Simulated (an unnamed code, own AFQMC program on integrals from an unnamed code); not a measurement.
**VCO+ (singlet): quantum Monte Carlo beside coupled cluster at angle V1–C2–O3 = 107.4°, def2-SVP**

Aim: compute VCO+ (singlet) with auxiliary-field quantum Monte Carlo on the same integrals as coupled cluster, and set the energies side by side.

Computed with the unnamed code, Gaussian basis, and an in-house AFQMC program on its integrals; all values are calculated. Level: def2-SVP, frozen cores.

The runs, in order: PBE (unrestricted); CCSD(T) on RHF; CCSDT(Q) on RHF; r2SCAN (unrestricted); PBE0 (unrestricted); B3LYP (unrestricted); wB97M-V (unrestricted); B2PLYP (unrestricted); Phaseless AFQMC, CISD trial on RHF; Phaseless AFQMC, single-determinant trial on RHF; UHF; CCSD(T) on UHF; CCSDT(Q) on UHF; Phaseless AFQMC, single-determinant trial on UHF.

7 further runs of the same task are left out: 1 for a known fault of the program, 6 that didn't finish.

## Step 1: The geometry

The geometry derives from a PBE0/def2-TZVP stationary point (not a proven minimum). One angle is set to the value named; bond lengths are kept.

3 atoms, charge 1, spin multiplicity 1.

Atoms are counted from 1 here; the program's logs count them from 0.

Bond lengths: V1–C2 1.931 Å, V1–O3 2.514 Å, C2–O3 1.132 Å. Angles: C2–V1–O3 25.4°, V1–C2–O3 107.4°, V1–O3–C2 47.2°.

## Step 2: PBE (unrestricted)

in.yaml reads:

```yaml
crystal:
  periodic: [false, false, false]
  atoms:
    - {symbol: V, position_ang: [0.269894, 0.000000, 0.737107]}
    - {symbol: C, position_ang: [-0.873579, 0.000000, -0.819543]}
    - {symbol: O, position_ang: [-0.203539, 0.000000, -1.731693]}
basis:
  gaussian: {orbitals: def2-SVP}
total_charge: 1
magnetization: {spin_polarized: true, initial_magnetization: 0}
hamiltonian: {xc: {name: PBE}}
output: {orbitals: {seedname: orbitals}}
```

The run is started by

```sh
dft run in.yaml --threads 1 --pin off --events-out ev --progress --plain --max-ram 5632MiB --backend cpu
```

What it wrote:

```text
Functional definition: PBE
  name "PBE"
  cite "Perdew, Burke & Ernzerhof, Phys. Rev. Lett. 77, 3865 (1996) doi:10.1103/PhysRevLett.77.3865"
  parent pbe
  parameter kappa = 0.804
  parameter beta = 0.06672455060314922
  exchange = pbe_x(kappa = kappa, mu = beta*pi^2/3)
  correlation = pbe_c(beta = beta)
683 factors; their error is unknown
mean field evaluation 1: about -28698.2938 eV, gradient 1.0e2 eV
mean field evaluation 2: about -27848.3597 eV, gradient 3.0e2 eV
mean field evaluation 4: about -28741.2050 eV, gradient 1.9e1 eV
mean field evaluation 8: about -28740.1279 eV, gradient 2.1e1 eV
mean field evaluation 16: about -28744.5281 eV, gradient 3.4e-2 eV
mean field evaluation 32: about -28745.4950 eV, gradient 5.7e-2 eV
mean field evaluation 64: about -28745.4411 eV, gradient 1.7e-1 eV
mean field evaluation 96: about -28744.7605 eV, gradient 6.6e0 eV
mean field evaluation 128: about -28745.4890 eV, gradient 2.1e-6 eV
mean field evaluation 160: about -28744.9956 eV, gradient 1.5e0 eV
mean field evaluation 192: about -28745.3027 eV, gradient 3.7e-1 eV
mean field evaluation 224: about -28745.4910 eV, gradient 9.5e-3 eV
mean field evaluation 256: about -28745.0935 eV, gradient 6.1e-1 eV
mean field evaluation 288: about -28744.7433 eV, gradient 7.5e0 eV
mean field evaluation 320: about -28745.4914 eV, gradient 1.4e-2 eV
mean field evaluation 352: about -28744.8998 eV, gradient 1.8e0 eV
mean field evaluation 384: about -28745.4321 eV, gradient 2.8e0 eV
mean field -28745.49165878 eV, -1056.3773340660 hartree, gradient 9.5e-6 eV, S^2 1.756501; 21 other end points of the search recorded, 0 dependent functions left out
reference -28745.49170044 eV, -1056.3773355970 hartree; 18, 18 occupied and 41, 41 virtual orbitals, 683 factors
Total energy: -28745.49170044 eV, -1056.3773355970 hartree
```

Run time: 46 s. Hardware: 1 thread of AMD EPYC 7R13 (Zen 3), shared host; peak memory 1.6 GiB.

From the report: ⟨S²⟩ of the determinant 1.757 (pure singlet: 0.00). The determinant is far from a pure spin state, so its energy mixes those of several spin states (harmless only where they are near-degenerate, as at dissociation).

## Step 3: CCSD(T) on RHF

in.yaml: that of step 2 with these lines changed.

```diff
@@ -9,4 +9,3 @@
 total_charge: 1
-magnetization: {spin_polarized: true, initial_magnetization: 0}
-hamiltonian: {xc: {name: PBE}}
-output: {orbitals: {seedname: orbitals}}
+magnetization: {spin_polarized: false}
+correlation: {method: ccsd_t, electrons: outside_noble_gas, hamiltonian_folder: ham}
```

The run is started by

```sh
dft run in.yaml --threads 1 --pin off --events-out ev --progress --plain --max-ram 16896MiB --backend cuda --devices 0, --max-vram 18GiB
```

What it wrote (excerpt; [...] marks lines left out):

```text
Functional definition: HF
  name "HF"
  cite "Fock, Z. Phys. 61, 126 (1930) doi:10.1007/BF01340294"
  parent pbe
[...]
624 factors; integrals over basis functions are off by at most 8.5e-4 eV
[...]
mean field -28708.88249974 eV, -1055.0319722859 hartree, gradient 1.7e-6 eV, S^2 0.000000; 17 other end points of the search recorded, 0 dependent functions left out; unrestricted orbitals would lower it
[...]
determinant -28708.88249974 eV, -1055.0319722859 hartree, with singles and doubles -28719.20603314 eV, -1055.4113551409 hartree
determinant -28708.64780689 eV, -1055.0233474828 hartree, with singles and doubles -28718.92887229 eV, -1055.4011696674 hartree
determinant -28708.62811522 eV, -1055.0226238275 hartree, with singles and doubles -28718.91869689 eV, -1055.4007957283 hartree
[...]
determinant -28708.64780689 eV, -1055.0233474828 hartree, with singles and doubles -28718.82220354 eV, -1055.3972496632 hartree
determinant -28708.62811522 eV, -1055.0226238275 hartree, with singles and doubles -28718.94173364 eV, -1055.4016423134 hartree
determinant -28707.97010839 eV, -1054.9984425222 hartree, with singles and doubles -28718.72176196 eV, -1055.3935585032 hartree
[...]
unrestricted determinant -28710.19105300 eV, -1055.0800607314 hartree, S^2 1.8863
11 core orbitals not correlated: weight in the atoms' cores, before any rotation towards them, 0.997 or more for the frozen orbitals, at most 0.001 for the correlated occupied ones
reference -28708.88249974 eV, -1055.0319722859 hartree; 7, 7 occupied and 41, 41 virtual orbitals, 624 factors
second order -9.79888501 eV of doubles, -0.00000000 eV of singles
cycle   1  -10.35733806 eV  change   -3.2e-6 eV  update   6.2e-6
perturbative correction -0.51776404 eV, -0.0190274775 hartree
Total energy: -28719.75760183 eV, -1055.4316249165 hartree
```

Wall time 53 s (1 × NVIDIA H100 80GB HBM3 with 1 thread of AMD EPYC 7R13 (Zen 3), shared host); peak host memory 1.6 GiB.

From the report: correlation -10.8751 eV; T1 0.053; largest double amplitude 0.06.

This run also writes the integrals to the folder ham.

## Step 4: CCSDT(Q) on RHF

in.yaml: that of step 3 with these lines changed.

```diff
@@ -10,2 +10,2 @@
 magnetization: {spin_polarized: false}
-correlation: {method: ccsd_t, electrons: outside_noble_gas, hamiltonian_folder: ham}
+correlation: {method: ccsdt_q, electrons: outside_noble_gas}
```

Launched as before.

What it wrote (excerpt; [...] marks lines left out):

```text
Functional definition: HF
  name "HF"
  cite "Fock, Z. Phys. 61, 126 (1930) doi:10.1007/BF01340294"
  parent pbe
[...]
1140 factors; integrals over basis functions are off by at most 1.4e-7 eV
[...]
mean field -28708.88258815 eV, -1055.0319755351 hartree, gradient 2.9e-6 eV, S^2 0.000000; 17 other end points of the search recorded, 0 dependent functions left out; unrestricted orbitals would lower it
[...]
determinant -28708.88258815 eV, -1055.0319755351 hartree, with singles and doubles -28719.20612762 eV, -1055.4113586130 hartree
determinant -28708.64788380 eV, -1055.0233503093 hartree, with singles and doubles -28718.92895925 eV, -1055.4011728632 hartree
determinant -28708.62819505 eV, -1055.0226267609 hartree, with singles and doubles -28718.91878884 eV, -1055.4007991077 hartree
[...]
determinant -28708.64788380 eV, -1055.0233503093 hartree, with no singles and doubles
determinant -28708.62819505 eV, -1055.0226267609 hartree, with singles and doubles -28718.94182592 eV, -1055.4016457046 hartree
determinant -28707.97021322 eV, -1054.9984463746 hartree, with singles and doubles -28718.72185609 eV, -1055.3935619624 hartree
[...]
unrestricted determinant -28710.19114237 eV, -1055.0800640156 hartree, S^2 1.8863
11 core orbitals not correlated: weight in the atoms' cores, before any rotation towards them, 0.997 or more for the frozen orbitals, at most 0.001 for the correlated occupied ones
reference -28708.88258815 eV, -1055.0319755351 hartree; 7, 7 occupied and 41, 41 virtual orbitals, 1140 factors
second order -9.79891393 eV of doubles, -0.00000000 eV of singles
cycle   1  -9.63121795 eV  change    1.7e-1 eV  update   1.5e-1
[...]
cycle  62  -10.95483114 eV  change    1.5e-6 eV  update   1.6e-6
perturbative correction -0.08941802 eV, -0.0032860515 hartree
Total energy: -28719.92683731 eV, -1055.4378442055 hartree
```

Wall time 60 s (1 × NVIDIA H100 80GB HBM3 with 1 thread of AMD EPYC 7R13 (Zen 3), shared host); peak host memory 1.6 GiB.

From the report: correlation -11.0442 eV; T1 0.058; largest double amplitude 0.09.

## Step 5: r2SCAN (unrestricted)

in.yaml: that of step 4 with these lines changed.

```diff
@@ -9,3 +9,3 @@
 total_charge: 1
-magnetization: {spin_polarized: false}
-correlation: {method: ccsdt_q, electrons: outside_noble_gas}
+magnetization: {spin_polarized: true, initial_magnetization: 0}
+hamiltonian: {xc: {name: r2SCAN}}
```

The run is started by

```sh
dft run in.yaml --threads 1 --pin off --events-out ev --progress --plain --max-ram 5632MiB --backend cpu
```

What it wrote (excerpt; [...] marks lines left out):

```text
Functional definition: r2SCAN
  name "r2SCAN"
  cite "Furness, Kaplan, Ning, Perdew & Sun, J. Phys. Chem. Lett. 11, 8208 (2020) doi:10.1021/acs.jpclett.0c02405"
  cite "Furness, Kaplan, Ning, Perdew & Sun, J. Phys. Chem. Lett. 11, 9248 (2020) doi:10.1021/acs.jpclett.0c03077"
  parent r2scan
[...]
683 factors; their error is unknown
[...]
mean field -28752.74698921 eV, -1056.6439625416 hartree, gradient 2.7e-6 eV, S^2 1.804185; 25 other end points of the search recorded, 0 dependent functions left out
reference -28752.74700607 eV, -1056.6439631613 hartree; 18, 18 occupied and 41, 41 virtual orbitals, 683 factors
Total energy: -28752.74700607 eV, -1056.6439631613 hartree
```

It took 3 min on 1 thread of AMD EPYC 7R13 (Zen 3), shared host; peak memory 1.6 GiB.

From the report: ⟨S²⟩ of the determinant 1.804 (pure singlet: 0.00). The determinant is far from a pure spin state, so its energy mixes those of several spin states (harmless only where they are near-degenerate, as at dissociation).

## Step 6: PBE0 (unrestricted)

in.yaml: that of step 5 with these lines changed.

```diff
@@ -10,2 +10,3 @@
 magnetization: {spin_polarized: true, initial_magnetization: 0}
-hamiltonian: {xc: {name: r2SCAN}}
+hamiltonian: {xc: {name: PBE0}}
+output: {orbitals: {seedname: orbitals}}
```

The command is unchanged.

What it wrote (excerpt; [...] marks lines left out):

```text
Functional definition: PBE0
  name "PBE0"
  cite "Adamo & Barone, J. Chem. Phys. 110, 6158 (1999) doi:10.1063/1.478522"
  cite "Perdew, Burke & Ernzerhof, Phys. Rev. Lett. 77, 3865 (1996) doi:10.1103/PhysRevLett.77.3865"
  parent pbe
[...]
624 factors; integrals over basis functions are off by at most 8.5e-4 eV
[...]
mean field -28745.93579964 eV, -1056.3936559417 hartree, gradient 1.6e-6 eV, S^2 1.787523; 16 other end points of the search recorded, 0 dependent functions left out
reference -28745.93582982 eV, -1056.3936570508 hartree; 18, 18 occupied and 41, 41 virtual orbitals, 624 factors
Total energy: -28745.93582982 eV, -1056.3936570508 hartree
```

Wall time 92 s (1 thread of AMD EPYC 7R13 (Zen 3), shared host); peak memory 1.6 GiB.

From the report: ⟨S²⟩ of the determinant 1.788 (pure singlet: 0.00). The determinant is far from a pure spin state, so its energy mixes those of several spin states (harmless only where they are near-degenerate, as at dissociation).

## Step 7: B3LYP (unrestricted)

in.yaml: that of step 6 with these lines changed.

```diff
@@ -10,3 +10,2 @@
 magnetization: {spin_polarized: true, initial_magnetization: 0}
-hamiltonian: {xc: {name: PBE0}}
-output: {orbitals: {seedname: orbitals}}
+hamiltonian: {xc: {name: B3LYP}}
```

The command is unchanged.

What it wrote (excerpt; [...] marks lines left out):

```text
Functional definition: B3LYP
  name "B3LYP"
  cite "Stephens, Devlin, Chabalowski & Frisch, J. Phys. Chem. 98, 11623 (1994) doi:10.1021/j100096a001"
  cite "Becke, Phys. Rev. A 38, 3098 (1988) doi:10.1103/PhysRevA.38.3098"
  cite "Lee, Yang & Parr, Phys. Rev. B 37, 785 (1988) doi:10.1103/PhysRevB.37.785"
  cite "Vosko, Wilk & Nusair, Can. J. Phys. 58, 1200 (1980) doi:10.1139/p80-159"
[...]
624 factors; integrals over basis functions are off by at most 8.5e-4 eV
[...]
mean field -28755.52990685 eV, -1056.7462328787 hartree, gradient 7.3e-6 eV, S^2 1.756025; 16 other end points of the search recorded, 0 dependent functions left out
reference -28755.53010526 eV, -1056.7462401701 hartree; 18, 18 occupied and 41, 41 virtual orbitals, 624 factors
Total energy: -28755.53010526 eV, -1056.7462401701 hartree
```

Wall time 55 s (1 thread of AMD EPYC 7R13 (Zen 3), shared host); peak memory 1.6 GiB.

From the report: ⟨S²⟩ of the determinant 1.756 (pure singlet: 0.00). The determinant is far from a pure spin state, so its energy mixes those of several spin states (harmless only where they are near-degenerate, as at dissociation).

## Step 8: wB97M-V (unrestricted)

in.yaml: that of step 7 with these lines changed.

```diff
@@ -10,2 +10,3 @@
 magnetization: {spin_polarized: true, initial_magnetization: 0}
-hamiltonian: {xc: {name: B3LYP}}
+hamiltonian: {xc: {name: wB97M-V}}
+output: {orbitals: {seedname: orbitals}}
```

Launched as before.

What it wrote (excerpt; [...] marks lines left out):

```text
Functional definition: wB97M-V
  name "wB97M-V"
  cite "Mardirossian & Head-Gordon, J. Chem. Phys. 144, 214110 (2016) doi:10.1063/1.4952647"
  cite "Becke, J. Chem. Phys. 107, 8554 (1997) doi:10.1063/1.475007"
  cite "Vydrov & Van Voorhis, J. Chem. Phys. 133, 244103 (2010) doi:10.1063/1.3521275"
  # Of w^i u^j: cxij and so on, Table III.
[...]
  gx(w, u) = 1 - cx + cx01*u + cx10*w
  gss(w, u) = css00 + css04*u^4 + css10*w + css20*w^2 + css43*w^4*u^3
  gos(w, u) = cos00 + cos10*w + (cos20 + cos21*u)*w^2 + (cos60 + cos61*u)*w^6
[...]
      + integral(e_c_pw_mod_opposite_spin*gos(b97_w_opposite, b97_u_opposite)) + vv10(b, c)
624 factors; integrals over basis functions are off by at most 8.5e-4 eV
112 factors; integrals over basis functions are off by at most 2.1e-4 eV
[...]
mean field -28752.54991684 eV, -1056.6367202656 hartree, gradient 4.5e-6 eV, S^2 1.643089; 12 other end points of the search recorded, 0 dependent functions left out
reference -28752.54996280 eV, -1056.6367219545 hartree; 18, 18 occupied and 41, 41 virtual orbitals, 624 factors
Total energy: -28752.54996280 eV, -1056.6367219545 hartree
```

Wall time 1.9 min (1 thread of AMD EPYC 7R13 (Zen 3), shared host); peak memory 1.6 GiB.

From the report: ⟨S²⟩ of the determinant 1.643 (pure singlet: 0.00). The determinant is far from a pure spin state, so its energy mixes those of several spin states (harmless only where they are near-degenerate, as at dissociation).

## Step 9: B2PLYP (unrestricted)

in.yaml: that of step 8 with these lines changed.

```diff
@@ -10,3 +10,3 @@
 magnetization: {spin_polarized: true, initial_magnetization: 0}
-hamiltonian: {xc: {name: wB97M-V}}
-output: {orbitals: {seedname: orbitals}}
+hamiltonian: {xc: {name: B2PLYP}}
+correlation: {electrons: outside_noble_gas}
```

The command is unchanged.

What it wrote (excerpt; [...] marks lines left out):

```text
Functional definition: B2PLYP
  name "B2PLYP"
  cite "Grimme, J. Chem. Phys. 124, 034108 (2006) doi:10.1063/1.2148954"
  cite "Becke, Phys. Rev. A 38, 3098 (1988) doi:10.1103/PhysRevA.38.3098"
  cite "Lee, Yang & Parr, Phys. Rev. B 37, 785 (1988) doi:10.1103/PhysRevB.37.785"
[...]
624 factors; integrals over basis functions are off by at most 8.5e-4 eV
[...]
mean field -28741.73626882 eV, -1056.2393260307 hartree, gradient 3.6e-9 eV, S^2 1.797614; 18 other end points of the search recorded, 0 dependent functions left out
11 core orbitals not correlated: weight in the atoms' cores, before any rotation towards them, 0.998 or more for the frozen orbitals, at most 0.001 for the correlated occupied ones
reference -28741.73639159 eV, -1056.2393305424 hartree; 7, 7 occupied and 41, 41 virtual orbitals, 624 factors
second order -12.27945996 eV of doubles, -0.00000000 eV of singles
Total energy: -28745.05184578 eV, -1056.3611712366 hartree
```

It took 77 s on 1 thread of AMD EPYC 7R13 (Zen 3), shared host; peak memory 1.6 GiB.

From the report: ⟨S²⟩ of the determinant 1.798 (pure singlet: 0.00). The determinant is far from a pure spin state, so its energy mixes those of several spin states (harmless only where they are near-degenerate, as at dissociation).

## Step 10: Phaseless AFQMC, CISD trial on RHF

It reads the integrals that the CCSD(T) run on this determinant wrote.

The run is started by

```sh
afqmc ham --method phaseless --trial cisd --walkers 4000 --populations 20 --least-time 60 --time-step 0.005 --steps-per-block 50 --equilibration-blocks 40 --max-blocks 4000 --target-error 0.00022 --factor-cut 1e-05 --seed 792 --release-times 0.24,0.6,1.2,1.8,2.6 --release-step 0.04 --release-every 3 --taylor-order 6
```

What it wrote:

```text
orbitals 48  electrons 7 7  factors 423 of 624
reference energy -1055.03197229 Eh
CCSD correlation -0.38062546 Eh in 40 cycles, weight of the determinant in the CISD state 0.7847
energy of the start -1055.412594 Eh
 block  time / (1/Eh)  mean weight  energy / Eh
     1     0.250  1.0002  -1055.407976
     2     0.500  1.0001  -1055.413682
     3     0.750  1.0002  -1055.418230
     4     1.000  0.9997  -1055.421007
     5     1.250  1.0001  -1055.424305
     6     1.500  1.0006  -1055.426920
     7     1.750  1.0001  -1055.428764
     8     2.000  1.0002  -1055.429085
     9     2.250  0.9999  -1055.430051
    10     2.500  0.9999  -1055.430312
    11     2.750  1.0003  -1055.431473
    16     4.000  0.9999  -1055.432735
    21     5.250  0.9998  -1055.434557
    26     6.500  0.9998  -1055.432633
    31     7.750  1.0002  -1055.433481
    36     9.000  0.9998  -1055.435215
    41    10.250  0.9998  -1055.434086
    46    11.500  0.9994  -1055.435788
    51    12.750  0.9996  -1055.440687
    56    14.000  1.0002  -1055.434302
    61    15.250  1.0003  -1055.436973
    66    16.500  0.9998  -1055.440752
    71    17.750  0.9996  -1055.435638
    76    19.000  1.0001  -1055.438941
    81    20.250  1.0004  -1055.437004
    86    21.500  0.9992  -1055.439713
    91    22.750  0.9997  -1055.435479
    96    24.000  1.0000  -1055.440378
   101    25.250  1.0010  -1055.439225
   106    26.500  0.9999  -1055.441573
   111    27.750  1.0005  -1055.439664
   116    29.000  1.0000  -1055.441734
   121    30.250  0.9999  -1055.435848
   126    31.500  1.0002  -1055.436046
   131    32.750  1.0001  -1055.440850
   136    34.000  0.9985  -1055.435908
   141    35.250  1.0002  -1055.436121
   146    36.500  1.0001  -1055.438875
   151    37.750  0.9999  -1055.435034
   156    39.000  1.0001  -1055.437344
   161    40.250  1.0003  -1055.438487
   166    41.500  0.9995  -1055.439650
   171    42.750  0.9998  -1055.438721
   176    44.000  0.9995  -1055.437638
   181    45.250  0.9999  -1055.435368
   186    46.500  1.0002  -1055.438208
   191    47.750  1.0000  -1055.435370
   196    49.000  1.0005  -1055.435007
   201    50.250  1.0000  -1055.437115
   206    51.500  1.0002  -1055.434951
   211    52.750  0.9998  -1055.434829
   216    54.000  1.0002  -1055.436394
   221    55.250  1.0001  -1055.438521
   226    56.500  0.9994  -1055.438090
error from the spread of 20 populations
released: time / (1/Eh)  energy / Eh  error  mean overlap
  0.24  -1055.438129  0.000344  0.9970
  0.60  -1055.438528  0.000353  0.9956
  1.20  -1055.438354  0.000586  0.9938
  1.80  -1055.437691  0.000510  0.9961
  2.60  -1055.438380  0.001233  0.9905
energy -1055.437590 +/- 0.000350 Eh
```

Hardware: 1 × NVIDIA H100 80GB HBM3 with 2 threads of AMD EPYC 7R13 (Zen 3), shared host.

Energy -28719.9199 ± 0.0095 eV. Caveats: constraint bias not in the error; error above the target.

[end of part 1 of 2]
